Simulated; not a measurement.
# HfO2: Mo on a Hf site

Aim: put Mo on a Hf site into a supercell of HfO2 (Pca2_1 host), relax it, and see where its spin, its levels and any extra charge sit.

Method: DFT PBE, scalar-relativistic, plane waves, PAW.

**1. Starting point**

It takes space group Pca2_1 (No. 29, orthorhombic). The conventional cell has a = 5.219 Å, b = 5.005 Å, c = 5.033 Å, α = 90.00°, β = 90.00°, γ = 90.00°. Hf (site symmetry 1) is surrounded by 7 O at 2.02 to 2.23 Å. O (site symmetry 1) has 3 Hf at 2.02 to 2.13 Å in its first shell of neighbours. Around O (site symmetry 1) lie 4 Hf at 2.11 to 2.23 Å.

Coordinates:

```xyz
48
Lattice="-5.2195 5.0048 5.0327 5.2195 -5.0048 5.0327 5.2195 5.0048 -5.0327" Properties=species:S:1:pos:R:3 pbc="T T T"
Hf    0.1723    1.3387    1.2151
Hf    0.1723    1.3387    6.2478
Hf    0.1723    6.3434    1.2151
Hf    5.3917    1.3387    1.2151
Hf    2.4375    1.3387   -1.3013
Hf    2.4375    1.3387    3.7314
Hf    2.4375    6.3434   -1.3013
Hf    7.6569    1.3387   -1.3013
Hf   -2.4375    3.6661    6.2478
Hf    2.7820   -1.3387    6.2478
Hf    2.7820    3.6661    1.2151
Hf    2.7820    3.6661    6.2478
Hf   -0.1723    3.6661    3.7314
Hf    5.0472   -1.3387    3.7314
Hf    5.0472    3.6661   -1.3012
Hf    5.0472    3.6661    3.7314
O     1.9201    0.3571    1.9087
O     1.9201    0.3571    6.9414
O     1.9201    5.3619    1.9087
O     7.1396    0.3571    1.9087
O    -4.5298    5.3619    4.4251
O     0.6896    0.3571    4.4251
O     0.6896    5.3619   -0.6076
O     0.6896    5.3619    4.4251
O    -1.3886    2.3028    2.4776
O    -1.3886    2.3028    7.5102
O    -1.3886    7.3075    2.4776
O     3.8308    2.3028    2.4776
O    -1.2211    2.3028    4.9939
O     3.9984   -2.7020    4.9939
O     3.9984    2.3028   -0.0388
O     3.9984    2.3028    4.9939
O     1.3886    2.7020   -0.0388
O     1.3886    2.7020    4.9939
O     1.3886    7.7068   -0.0388
O     6.6081    2.7020   -0.0388
O     1.2211    2.7020    2.4776
O     6.4405   -2.3028    2.4776
O     6.4405    2.7020   -2.5551
O     6.4405    2.7020    2.4776
O    -0.6896    4.6476    1.9087
O     4.5298   -0.3571    1.9087
O     4.5298    4.6476   -3.1240
O     4.5298    4.6476    1.9087
O    -1.9201    4.6476    4.4251
O     3.2994   -0.3571    4.4251
O     3.2994    4.6476   -0.6076
O     3.2994    4.6476    4.4251
```

The runs take a perfect supercell of 48 atoms; the defect goes to fractional position (0.255, 0.137, 0.150).

**2. The perfect supercell**

Input file input.yaml:

```yaml
crystal:
  lattice:
    - [-5.219463, 5.004764, 5.032685]
    - [5.219463, -5.004764, 5.032685]
    - [5.219463, 5.004764, -5.032685]
  atoms:
    - { symbol: Hf, position: [0.25446, 0.137223, 0.150243] }
    - { symbol: Hf, position: [0.75446, 0.637223, 0.150243] }
    - { symbol: Hf, position: [0.75446, 0.137223, 0.650243] }
    - { symbol: Hf, position: [0.25446, 0.637223, 0.650243] }
    - { symbol: Hf, position: [0.00446, 0.104217, 0.367237] }
    - { symbol: Hf, position: [0.50446, 0.604217, 0.367237] }
    - { symbol: Hf, position: [0.50446, 0.104217, 0.867237] }
    - { symbol: Hf, position: [0.00446, 0.604217, 0.867237] }
    - { symbol: Hf, position: [0.986981, 0.387223, 0.132763] }
    - { symbol: Hf, position: [0.486981, 0.887223, 0.132763] }
    - { symbol: Hf, position: [0.486981, 0.387223, 0.632763] }
    - { symbol: Hf, position: [0.986981, 0.887223, 0.632763] }
    - { symbol: Hf, position: [0.736981, 0.354217, 0.349757] }
    - { symbol: Hf, position: [0.236981, 0.854217, 0.349757] }
    - { symbol: Hf, position: [0.236981, 0.354217, 0.849757] }
    - { symbol: Hf, position: [0.736981, 0.854217, 0.849757] }
    - { symbol: O, position: [0.225311, 0.37357, 0.219614] }
    - { symbol: O, position: [0.725311, 0.87357, 0.219614] }
    - { symbol: O, position: [0.725311, 0.37357, 0.719614] }
    - { symbol: O, position: [0.225311, 0.87357, 0.719614] }
    - { symbol: O, position: [0.975311, 0.005697, 0.101741] }
    - { symbol: O, position: [0.475311, 0.505697, 0.101741] }
    - { symbol: O, position: [0.475311, 0.005697, 0.601741] }
    - { symbol: O, position: [0.975311, 0.505697, 0.601741] }
    - { symbol: O, position: [0.476205, 0.11312, 0.097033] }
    - { symbol: O, position: [0.976205, 0.61312, 0.097033] }
    - { symbol: O, position: [0.976205, 0.11312, 0.597033] }
    - { symbol: O, position: [0.476205, 0.61312, 0.597033] }
    - { symbol: O, position: [0.726205, 0.379172, 0.113084] }
    - { symbol: O, position: [0.226205, 0.879172, 0.113084] }
    - { symbol: O, position: [0.226205, 0.379172, 0.613084] }
    - { symbol: O, position: [0.726205, 0.879172, 0.613084] }
    - { symbol: O, position: [0.266088, 0.129172, 0.402967] }
    - { symbol: O, position: [0.766088, 0.629172, 0.402967] }
    - { symbol: O, position: [0.766088, 0.129172, 0.902967] }
    - { symbol: O, position: [0.266088, 0.629172, 0.902967] }
    - { symbol: O, position: [0.516088, 0.36312, 0.386916] }
    - { symbol: O, position: [0.016088, 0.86312, 0.386916] }
    - { symbol: O, position: [0.016088, 0.36312, 0.886916] }
    - { symbol: O, position: [0.516088, 0.86312, 0.886916] }
    - { symbol: O, position: [0.653956, 0.12357, 0.398259] }
    - { symbol: O, position: [0.153956, 0.62357, 0.398259] }
    - { symbol: O, position: [0.153956, 0.12357, 0.898259] }
    - { symbol: O, position: [0.653956, 0.62357, 0.898259] }
    - { symbol: O, position: [0.903956, 0.255697, 0.280386] }
    - { symbol: O, position: [0.403956, 0.755697, 0.280386] }
    - { symbol: O, position: [0.403956, 0.255697, 0.780386] }
    - { symbol: O, position: [0.903956, 0.755697, 0.780386] }
basis:
  ecutwfc: 420
  fft_grid_basis: typed
kpoints:
  mp_grid: { grid: [2, 2, 2] }
hamiltonian:
  xc: pbe
  pseudopotentials: { kind: paw }
scf:
  occupations: { method: gaussian, width: 0.05 }
output:
  forces: true
  stress: false
  eigenvalues: true
  bader: false
  write_density: true
  volumetric_format: npy
```

Run with:

```bash
$ dft run input.yaml --threads 4 --pin off --max-ram 10240MiB --backend cpu --events-out ev --progress --plain --runs-dir out
```

The program printed (excerpt; [...] marks lines left out):

```text
Warning: the atoms were moved onto the symmetric positions of the space group found under crystal.symmetry.tolerance 1.0e-5 (fractional; no operation is sought that the atoms, as they stand in a round, miss by more than twice it, and no atom is moved by as much as it), and the run uses [...]
Warning: RAYON_NUM_THREADS=4 ignored (pool sized by the plan → 4); use --threads N
[...]
Pseudopotentials: kind: paw
Pseudopotential: Hf, paw, valence charge 26, recommended cutoff 420 eV (normal), Hf.paw
Pseudopotential: O, paw, valence charge 6, recommended cutoff 420 eV (normal), O.paw
Functional definition: PBE
[...]
Crystal: 48 atoms, lattice volume = 525.859 Å³
Basis set: ecut = 420 eV, 10293 PW (Γ), exchange–correlation on 120×120×120 points (8 copies of the dense FFT grid, shifted against one another)
[...]
SCF iter   8: F=-269784.980348 eV  HF=-269784.980348 eV  |F-HF|=1.05e-8  |Δ(HF+E_count)|=   1.11e-7  Δρ=3.67e-6  dr2=6.05e-8  ethr=1.64e-11  ⟨swp⟩=10.0  Hψ=8104  notcnv=0
[...]
SCF converged after 8 iterations
Free energy (F): -269784.980348 eV
[...]
E sigma→0 (E₀):  -269784.980348 eV
Fermi energy:    17.492845 eV
[...]
--- Forces (eV/Å), atoms counted from 1 ---
  atom   1  Hf    -0.05227601     0.02670289     0.08950226
  atom   2  Hf    -0.05227601     0.02670289     0.08950226
  atom   3  Hf    -0.05227601     0.02670289     0.08950226
  atom   4  Hf    -0.05227601     0.02670289     0.08950226
  atom   5  Hf     0.05227601     0.02670289     0.08950226
  atom   6  Hf     0.05227601     0.02670289     0.08950226
  atom   7  Hf     0.05227601     0.02670289     0.08950226
  atom   8  Hf     0.05227601     0.02670289     0.08950226
[...]
--- Band table (eV; the first three rows and the last of 5) ---
[...]
```

Wall time 20 s (4 threads of Intel Xeon Platinum 8375C at 2.90GHz (Ice Lake), shared host); peak memory 3.6 GiB.

**3. Relaxing the defect cell**

Atoms within 3.2 Å of the site are nudged at random by about 0.03 Å, and the nearest get small starting moments, so that symmetry and spin can break.

input.yaml: that of step 2 with these lines changed.

```diff
@@ -6,3 +6,3 @@
   atoms:
-    - { symbol: Hf, position: [0.25446, 0.137223, 0.150243] }
+    - { symbol: Mo, position: [0.2490561479, 0.1355369753, 0.148032583], spin: 0.5 }
     - { symbol: Hf, position: [0.75446, 0.637223, 0.150243] }
@@ -22,3 +22,3 @@
     - { symbol: Hf, position: [0.736981, 0.854217, 0.849757] }
-    - { symbol: O, position: [0.225311, 0.37357, 0.219614] }
+    - { symbol: O, position: [0.2192847556, 0.3700749479, 0.2146359375], spin: 0.5 }
     - { symbol: O, position: [0.725311, 0.87357, 0.219614] }
@@ -26,3 +26,3 @@
     - { symbol: O, position: [0.225311, 0.87357, 0.719614] }
-    - { symbol: O, position: [0.975311, 0.005697, 0.101741] }
+    - { symbol: O, position: [0.9815492452, 0.0161780681, 0.1062952936], spin: 0.5 }
     - { symbol: O, position: [0.475311, 0.505697, 0.101741] }
@@ -30,3 +30,3 @@
     - { symbol: O, position: [0.975311, 0.505697, 0.601741] }
-    - { symbol: O, position: [0.476205, 0.11312, 0.097033] }
+    - { symbol: O, position: [0.4750049181, 0.113050567, 0.0976395191] }
     - { symbol: O, position: [0.976205, 0.61312, 0.097033] }
@@ -35,6 +35,6 @@
     - { symbol: O, position: [0.726205, 0.379172, 0.113084] }
-    - { symbol: O, position: [0.226205, 0.879172, 0.113084] }
+    - { symbol: O, position: [0.2214400568, 0.8769511452, 0.1119974769], spin: 0.5 }
     - { symbol: O, position: [0.226205, 0.379172, 0.613084] }
     - { symbol: O, position: [0.726205, 0.879172, 0.613084] }
-    - { symbol: O, position: [0.266088, 0.129172, 0.402967] }
+    - { symbol: O, position: [0.2712502946, 0.1368594226, 0.4100044355], spin: 0.5 }
     - { symbol: O, position: [0.766088, 0.629172, 0.402967] }
@@ -42,3 +42,3 @@
     - { symbol: O, position: [0.266088, 0.629172, 0.902967] }
-    - { symbol: O, position: [0.516088, 0.36312, 0.386916] }
+    - { symbol: O, position: [0.512054571, 0.3595807473, 0.3839030934], spin: 0.5 }
     - { symbol: O, position: [0.016088, 0.86312, 0.386916] }
@@ -48,3 +48,3 @@
     - { symbol: O, position: [0.153956, 0.62357, 0.398259] }
-    - { symbol: O, position: [0.153956, 0.12357, 0.898259] }
+    - { symbol: O, position: [0.1487111604, 0.1232527643, 0.8986499543], spin: 0.5 }
     - { symbol: O, position: [0.653956, 0.62357, 0.898259] }
@@ -54,2 +54,4 @@
     - { symbol: O, position: [0.903956, 0.755697, 0.780386] }
+magnetization:
+  spin_polarized: true
 basis:
@@ -67,5 +69,10 @@
   stress: false
-  eigenvalues: true
+  eigenvalues: false
   bader: false
-  write_density: true
+  write_density: false
   volumetric_format: npy
+  populations: true
+relax:
+  adjacent_minimum: "off"
+  max_steps: 30
+  f_tol: 0.05
```

Run with:

```bash
$ dft run input.yaml --threads 4 --pin off --max-ram 10240MiB --backend cpu --events-out ev --progress --plain --runs-dir out
```

The program printed:

```text
settings of this run that can trade accuracy for cost: output.eigenvalues: false. Do not mix this run's numbers with those of runs without the same settings; the input reference describes each key
Warning: RAYON_NUM_THREADS=4 ignored (pool sized by the plan → 4); use --threads N
Engine: dft, x86_64-unknown-linux-gnu
[... 1 set-up line as earlier in the session ...]
Pseudopotential: Mo, paw, valence charge 14, recommended cutoff 420 eV (normal), Mo.paw
[... 3 set-up lines as earlier in the session ...]
  parameter kappa = 0.804
  parameter beta = 0.06672455060314922
  exchange = pbe_x(kappa = kappa, mu = beta*pi^2/3)
  correlation = pbe_c(beta = beta)
Crystal: 48 atoms, lattice volume = 525.859 Å³
Basis set: ecut = 420 eV, 10293 PW (Γ), exchange–correlation on 120×120×120 points (8 copies of the dense FFT grid, shifted against one another)
Bands: 360, of which v1, the nominal top of the filled ones, is band 298 counted from 1 (297 counted from 0)
Symmetry: 1 space group operations
Space group: P1 (ITA 1), of the structure as read, at distance tolerance 8.1e-5 Å
Magnetic group: BNS 1.1 (UNI 1), of the structure as read, at distance tolerance 8.1e-5 Å
k-points: 8
Non-local potential: Mo, projectors of the file, l = 0: 3, l = 1: 2, l = 2: 2, l = 3: 1
Non-local potential: Hf, projectors of the file, l = 0: 3, l = 1: 2, l = 2: 2, l = 3: 3
Non-local potential: O, projectors of the file, l = 0: 2, l = 1: 2, l = 2: 1
PAW form: soft (Blöchl's): semilocal exchange-correlation on the pseudo side does not see the compensation charge
PAW one-centre angular grid: Mo, 590 points (default); XC on 64 Gauss nodes
PAW one-centre angular grid: Hf, 590 points (default); XC on 64 Gauss nodes
PAW one-centre angular grid: O, 110 points (default); XC on 64 Gauss nodes
Initial density: superposition of atomic densities (chi_scale 0.1, normalization cell, long waves kept (reshape's long-wave potential 0.34 eV rms))
Starting moments: Σ|m| = 3.5 μB on 7 of 48 sites
Initial wavefunctions: pseudopotential atomic-orbital guess
Functional: x = pbe(κ = 0.804, μ = 0.2195149727645171), c = pbe(β = 0.06672455060314922)
SCF iter   1: F=—  HF=-259021.387963 eV  |F-HF|=—  |Δ(HF+E_count)|=         —  Δρ=6.34e-2 (↑6.34e-2 ↓5.25e-2)  dr2=1.71e2  dr2_m=7.43e-1  M=0.218 μB ∫|m|=1.269 μB  β_m=0.30  ethr=3.10e-3  ⟨swp⟩=5.1  Hψ=17470  notcnv=0  defer=359
Mixer restart at iter 1: flushing history
preconditioner: auto → Kerker (q_TF=auto, 2.786 Å⁻¹)  [metal: Δε(μ)=0.003 eV  Ē_g=18.996 eV  σ=0.050 eV  W_gap=0.04  n_scr=192 (ndim 8)  ℏωp=38.5 eV  f_vac=0.000  D(μ)=21.02/eV (n_scr^D=176)]
spin=Collinear: Kerker preconditioning applied to the charge; magnetization (m = ρ↑ − ρ↓) channel mixes plain (no charge-response kernel on spin).
SCF iter   2: F=—  HF=-259015.952839 eV  |F-HF|=—  |Δ(HF+E_count)|=    5.44e0  Δρ=4.22e-2 (↑4.22e-2 ↓3.61e-2)  dr2=8.56e1  dr2_m=4.92e-1  M=0.353 μB ∫|m|=0.891 μB  β_m=0.56  ethr=3.10e-3  ⟨swp⟩=2.1  Hψ=10682  notcnv=0  defer=820
SCF iter   3: F=—  HF=-259011.440400 eV  |F-HF|=—  |Δ(HF+E_count)|=    4.51e0  Δρ=1.83e-2 (↑1.67e-2 ↓1.83e-2)  dr2=6.08e0  dr2_m=4.40e-1  M=0.034 μB ∫|m|=1.252 μB  β_m=0.55  ethr=3.10e-3  ⟨swp⟩=5.0  Hψ=14697  notcnv=0  defer=835
SCF iter   4: F=—  HF=-259012.683973 eV  |F-HF|=—  |Δ(HF+E_count)|=    1.24e0  Δρ=1.09e-2 (↑9.74e-3 ↓1.09e-2)  dr2=2.06e0  dr2_m=1.47e-1  M=0.000 μB ∫|m|=1.292 μB  β_m=0.75  ethr=1.02e-3  ⟨swp⟩=2.4  Hψ=11348  notcnv=0  defer=873
SCF iter   5: F=—  HF=-259013.563240 eV  |F-HF|=—  |Δ(HF+E_count)|=   8.79e-1  Δρ=3.07e-3 (↑2.98e-3 ↓3.07e-3)  dr2=3.34e-1  dr2_m=5.60e-3  M=0.000 μB ∫|m|=1.356 μB  β_m=0.76  ethr=3.45e-4  ⟨swp⟩=4.2  Hψ=10915  notcnv=0  defer=881
SCF iter   6: F=—  HF=-259013.494466 eV  |F-HF|=—  |Δ(HF+E_count)|=   6.88e-2  Δρ=1.74e-3 (↑1.72e-3 ↓1.74e-3)  dr2=1.30e-1  dr2_m=1.88e-3  M=0.000 μB ∫|m|=1.356 μB  β_m=0.88  ethr=5.61e-5  ⟨swp⟩=2.5  Hψ=11125  notcnv=0  defer=873
[... 119 lines left out ...]
    - { symbol: O, position: [0.7243554112965995, 0.37337768875145416, 0.7207994188499117] }
    - { symbol: O, position: [0.22499305082257276, 0.8720811594695086, 0.7219203174677542] }
    - { symbol: O, position: [0.9835311048408752, 0.01278971899212511, 0.10318176033396548] }
    - { symbol: O, position: [0.47830148222638597, 0.5083834303714773, 0.10194512385581303] }
    - { symbol: O, position: [0.4743611847756472, 0.0030430636729415483, 0.601917232564121] }
    - { symbol: O, position: [0.9745232840174782, 0.502986007451136, 0.6009439677496379] }
    - { symbol: O, position: [0.47165513652527324, 0.11610504345523834, 0.09744516236176734] }
    - { symbol: O, position: [0.9756612639742492, 0.6143987369368148, 0.09672189372996953] }
    - { symbol: O, position: [0.9760907162479324, 0.11339570814556388, 0.5994349362480516] }
    - { symbol: O, position: [0.47472786991658017, 0.6143270563756997, 0.5972145364347591] }
    - { symbol: O, position: [0.7246277214649777, 0.3782397432299106, 0.11031413743340476] }
    - { symbol: O, position: [0.22327594994931255, 0.8799471721677663, 0.10761858481971115] }
    - { symbol: O, position: [0.22409622632530274, 0.3773597370631833, 0.6114938717648459] }
    - { symbol: O, position: [0.7232179543855843, 0.8776275760692762, 0.6104294245485198] }
    - { symbol: O, position: [0.2683518144886634, 0.12697906111487509, 0.40201978794118887] }
    - { symbol: O, position: [0.7663924363350325, 0.6272571789353734, 0.40377092368579975] }
    - { symbol: O, position: [0.7659856767947303, 0.12791212923757234, 0.902956051339989] }
    - { symbol: O, position: [0.26677178443510874, 0.6277486699032634, 0.9032996294827537] }
    - { symbol: O, position: [0.5115420145018394, 0.3604461694613282, 0.38580979959771466] }
    - { symbol: O, position: [0.01816129417107709, 0.864908320135554, 0.39044294136135754] }
    - { symbol: O, position: [0.015599780902145033, 0.36348547173114315, 0.8882239174158416] }
    - { symbol: O, position: [0.5172421700657062, 0.8649914632160169, 0.8901079942279253] }
    - { symbol: O, position: [0.6523515543634717, 0.1235498775566643, 0.3978406047187769] }
    - { symbol: O, position: [0.1525159102503264, 0.6227942911928099, 0.3971408209326615] }
    - { symbol: O, position: [0.1546046990130649, 0.12196887746507512, 0.9034247832435278] }
    - { symbol: O, position: [0.6537575100307401, 0.6255990149370643, 0.8990801879378136] }
    - { symbol: O, position: [0.9007661838445271, 0.2531764623201094, 0.27768697927030317] }
    - { symbol: O, position: [0.401274823663904, 0.7544856525283699, 0.27671656411948536] }
    - { symbol: O, position: [0.4004588705848428, 0.25332220586336923, 0.777177551866917] }
    - { symbol: O, position: [0.897204370699744, 0.7508240092354503, 0.7758692808427832] }
--- Löwdin populations: 48 sites ---
  site symbol       q [e]    m [muB]
     0     Mo     12.5969     1.6885
     1     Hf     24.5848     0.0017
     2     Hf     24.5826     0.0015
     3     Hf     24.5813     0.0013
     4     Hf     24.5825     0.0102
     5     Hf     24.5802     0.0100
     6     Hf     24.5800     0.0044
     7     Hf     24.5858     0.0084
     8     Hf     24.5841     0.0137
     9     Hf     24.5788     0.0045
    10     Hf     24.5822     0.0052
    11     Hf     24.5867     0.0144
    12     Hf     24.5794     0.0041
    13     Hf     24.5851     0.0067
    14     Hf     24.5769     0.0116
    15     Hf     24.5781     0.0104
    16      O      6.6605     0.0278
    17      O      6.6679     0.0011
    18      O      6.6642     0.0008
    19      O      6.6585     0.0008
    20      O      6.6584     0.0164
    21      O      6.6578     0.0040
    22      O      6.6662     0.0013
    23      O      6.6671     0.0002
    24      O      6.6537     0.0056
    25      O      6.6620     0.0008
    26      O      6.6620    -0.0006
    27      O      6.6629     0.0013
    28      O      6.6621     0.0007
    29      O      6.6608     0.0254
    30      O      6.6636     0.0012
    31      O      6.6606     0.0001
    32      O      6.6565     0.0139
    33      O      6.6639     0.0024
    34      O      6.6605    -0.0001
    35      O      6.6623     0.0007
    36      O      6.6416     0.0154
    37      O      6.6642     0.0009
    38      O      6.6591     0.0024
    39      O      6.6612    -0.0002
    40      O      6.6615     0.0007
    41      O      6.6668     0.0004
    42      O      6.6632     0.0415
    43      O      6.6644     0.0009
    44      O      6.6650     0.0015
    45      O      6.6649     0.0029
    46      O      6.6632     0.0011
    47      O      6.6591     0.0009
  spilling = 0.002532 (of n_electrons = 596.000000)
settings of this run that can trade accuracy for cost: output.eigenvalues: false. Do not mix this run's numbers with those of runs without the same settings; the input reference describes each key
```

It took 6.8 min on 4 threads of Intel Xeon Platinum 8375C at 2.90GHz (Ice Lake), shared host; peak memory 5.6 GiB.

| step | energy from step 1 (eV) | largest force component (eV/Å) |
| --- | --- | --- |
| 1 | 0.000 | 1.207 |
| 2 | -0.163 | 0.376 |
| 3 | -0.203 | 0.245 |
| 4 | -0.215 | 0.067 |
| 5 | -0.216 | 0.010 |

(Part 1 of 4 ends here.)
